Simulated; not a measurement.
# SnH2Me(vinyl) (C3H8Sn): inputs that go wrong

Aim: try 2 inputs for SnH2Me(vinyl) (C3H8Sn) as typed, read how each ends, and find what has to change.

Program: an electronic-structure code, Gaussian basis. Level of theory: the settings change from run to run. These are calculated values, not measurements.

## 1. The molecule

An earlier PBE-D4/def2-SVP relaxation fixed the geometry. Sn takes a core potential in def2 sets; no spin-orbit term is included.

12 atoms, charge 0, spin multiplicity 1.

Atoms are counted from 1 here; the program's logs count them from 0.

Bond lengths: Sn1–H2 1.735 Å, Sn1–H3 1.734 Å, Sn1–C4 2.173 Å, Sn1–C8 2.157 Å, C4–H5 1.107 Å, C4–H6 1.107 Å, C4–H7 1.107 Å, C8–C9 1.346 Å, C8–H10 1.106 Å, C9–H11 1.105 Å, C9–H12 1.106 Å. Angles: H2–Sn1–H3 109.7°, H2–Sn1–C4 109.1°, H2–Sn1–C8 110.2°, H3–Sn1–C4 110.5°, H3–Sn1–C8 106.9°, C4–Sn1–C8 110.4°, Sn1–C4–H5 110.1°, Sn1–C4–H6 109.8°, Sn1–C4–H7 109.7°, H5–C4–H6 109.0°, H5–C4–H7 109.2°, H6–C4–H7 109.1°, Sn1–C8–C9 122.9°, Sn1–C8–H10 118.3°, C9–C8–H10 118.8°, C8–C9–H11 122.2°, C8–C9–H12 122.1°, H11–C9–H12 115.7°.

## 2. Try 1

in.yaml reads:

```yaml
crystal:
  periodic: [false, false, false]
  atoms:
    - {symbol: Sn, position_ang: [0.484987, 0.268507, 0.840345]}
    - {symbol: H, position_ang: [0.185063, 0.715919, 2.329684]}
    - {symbol: H, position_ang: [2.205241, 0.297495, 0.179880]}
    - {symbol: C, position_ang: [-0.344371, 2.318119, -0.480454]}
    - {symbol: H, position_ang: [0.263402, 3.084808, 0.049424]}
    - {symbol: H, position_ang: [-1.458010, 2.412666, -0.193802]}
    - {symbol: H, position_ang: [-0.221343, 1.820858, -1.545531]}
    - {symbol: C, position_ang: [-0.593066, -1.344140, 0.131708]}
    - {symbol: C, position_ang: [0.145980, -2.370090, -0.384362]}
    - {symbol: H, position_ang: [-1.721925, -1.556441, 0.329621]}
    - {symbol: H, position_ang: [1.038458, -2.327913, -0.570423]}
    - {symbol: H, position_ang: [-0.302849, -3.190598, -0.848647]}
basis:
  gaussian: {orbitals: def2-mTZVPP}
hamiltonian: {xc: {name: RPBE}}
relax: {f_tol: 0.0001, max_steps: 2}
```

Started as:

```bash
dft run in.yaml --threads 4 --pin off --events-out ev --progress --plain --max-ram 3916MiB
```

The program printed:

```text
Functional definition: RPBE
  name "RPBE"
  cite "Hammer, Hansen & Nørskov, Phys. Rev. B 59, 7413 (1999) doi:10.1103/PhysRevB.59.7413"
  cite "Perdew, Burke & Ernzerhof, Phys. Rev. Lett. 77, 3865 (1996) doi:10.1103/PhysRevLett.77.3865"
  parameter kappa = 0.804
  parameter beta = 0.06672455060314922
  exchange = rpbe_x(kappa = kappa, mu = beta*pi^2/3)
  correlation = pbe_c(beta = beta)
1393 factors; their error is unknown
mean field evaluation 1: about -9056.3278 eV, gradient 7.9e1 eV
mean field evaluation 2: about -9016.2016 eV, gradient 1.3e2 eV
mean field evaluation 4: about -9071.7908 eV, gradient 1.3e1 eV
mean field evaluation 8: about -9072.2285 eV, gradient 2.3e-1 eV
mean field evaluation 16: about -9072.2051 eV, gradient 2.1e-3 eV
mean field -9072.20507009 eV, -333.3973869645 hartree, gradient 3.3e-5 eV, S^2 0.000000; 0 other end points of the search recorded, 0 dependent functions left out
the calculation of the forces begins
reference -9072.20512644 eV, -333.3973890350 hartree; 24, 24 occupied and 109, 109 virtual orbitals, 1393 factors
relax step   1: F+E_penalty+E_count = -9072.20507009 eV  Δ(F+E_penalty+E_count) = +0.000e0 eV  max|allowed force component| = 1.034e1 eV/Å  Δτ_max = 0.0000 Å  (30 SCF iters, accepted)
these checks for a lower state are left out or cut short: starts, cluster_reference, orbital_swaps, neighbouring_geometries, increment
1393 factors; their error is unknown
mean field -9074.33906162 eV, -333.4758097067 hartree, gradient 2.3e-5 eV, S^2 0.000000; 0 other end points of the search recorded, 0 dependent functions left out
the calculation of the forces begins
reference -9074.33911847 eV, -333.4758117957 hartree; 24, 24 occupied and 109, 109 virtual orbitals, 1393 factors
relax step   2: F+E_penalty+E_count = -9074.33906162 eV  Δ(F+E_penalty+E_count) = -2.134e0 eV  max|allowed force component| = 2.166e0 eV/Å  Δτ_max = 0.1948 Å  (36 SCF iters, accepted)
Error: geometry relaxation did not converge after 2 steps: max|allowed force component| = 2.17e0 eV/Å (threshold 1.0e-4). Raise `relax.max_steps` over both its present limit and 2, loosen `relax.f_tol`, or start from a geometry closer to equilibrium. Where this run's directory can be resumed (`checkpoint.write`), a resume goes on for up to `relax.max_steps` more
```

Run time: 9.5 s. Hardware: 4 threads of Intel Xeon at 2.50GHz, shared host.

**Diagnosis.** It stopped unconverged. The relaxation is allowed too few steps for its threshold. The start was also shaken off the relaxed geometry, so there is far to go. To mend it, raise relax.max_steps.

## 3. Try 2

in.yaml reads:

```yaml
crystal:
  periodic: [false, false, false]
  atoms:
    - {symbol: Sn, position_ang: [1.037236, 1.016342, 1.585330]}
    - {symbol: H, position_ang: [0.521673, 1.683007, 5.308582]}
    - {symbol: H, position_ang: [4.750373, 0.505509, 0.871844]}
    - {symbol: C, position_ang: [-0.655117, 4.718781, -0.919396]}
    - {symbol: H, position_ang: [0.495406, 6.763746, -0.268130]}
    - {symbol: H, position_ang: [-3.038954, 4.982075, -0.496237]}
    - {symbol: H, position_ang: [-0.307641, 4.326721, -3.297199]}
    - {symbol: C, position_ang: [-1.172411, -2.988148, 0.320222]}
    - {symbol: C, position_ang: [0.237892, -5.284115, -0.906984]}
    - {symbol: H, position_ang: [-3.573621, -3.143912, 0.684690]}
    - {symbol: H, position_ang: [2.632616, -5.263328, -1.322325]}
    - {symbol: H, position_ang: [-0.927475, -7.316722, -1.560418]}
basis:
  gaussian: {orbitals: def2-SVPD, fitting: {mean_field: def2-universal-jkfit}}
hamiltonian: {xc: {name: r2SCAN}}
correlation: {method: rpa, electrons: outside_noble_gas}
scf: {lower_state_search: off}
```

The command is unchanged.

The program printed, cut to the lines that bear on the results:

```text
Functional definition: r2SCAN
  name "r2SCAN"
  cite "Furness, Kaplan, Ning, Perdew & Sun, J. Phys. Chem. Lett. 11, 8208 (2020) doi:10.1021/acs.jpclett.0c02405"
  cite "Furness, Kaplan, Ning, Perdew & Sun, J. Phys. Chem. Lett. 11, 9248 (2020) doi:10.1021/acs.jpclett.0c03077"
  parent r2scan
[...]
587 factors; integrals over basis functions are off by at most 6.4e-1 eV
[...]
mean field -9021.79481445 eV, -331.5448442388 hartree, gradient 2.9e-6 eV, S^2 0.000000; 0 other end points of the search recorded, 0 dependent functions left out
12 core orbitals not correlated: weight in the atoms' cores, before any rotation towards them, 1.000 or more for the frozen orbitals, at most 0.000 for the correlated occupied ones
reference -8959.15975619 eV, -329.2430483035 hartree; 12, 12 occupied and 132, 132 virtual orbitals, 587 factors
Total energy: -9001.64649320 eV, -330.8044070901 hartree
Checks for a lower state left out: stability, starts, cluster_reference, orbital_swaps, neighbouring_geometries, increment
```

Run time: 12 s. Hardware: 4 threads of Intel Xeon at 2.50GHz, shared host.

**Diagnosis.** The run converged, but a converged run isn't a right one. The geometry is stretched to more than twice its size. The shortest distance is 2.43 Å (C9–H11), against 1.10 Å in the relaxed molecule. Its energy is no property of the relaxed molecule. Cure: use the relaxed coordinates.

## 4. Summary

| try | level | ended | cause | time |
| --- | --- | --- | --- | --- |
| 1 | RPBE/def2-mTZVPP | not converged | the relaxation is allowed too few steps for its threshold | 9.5 s |
| 2 | RPA/def2-SVPD | converged | the geometry is stretched to more than twice its size | 12 s |

In words: 1 not converged, 1 converged. The dangerous case is the input that converges on a wrong geometry, charge, spin, basis or grid: often only a look at the input shows it.
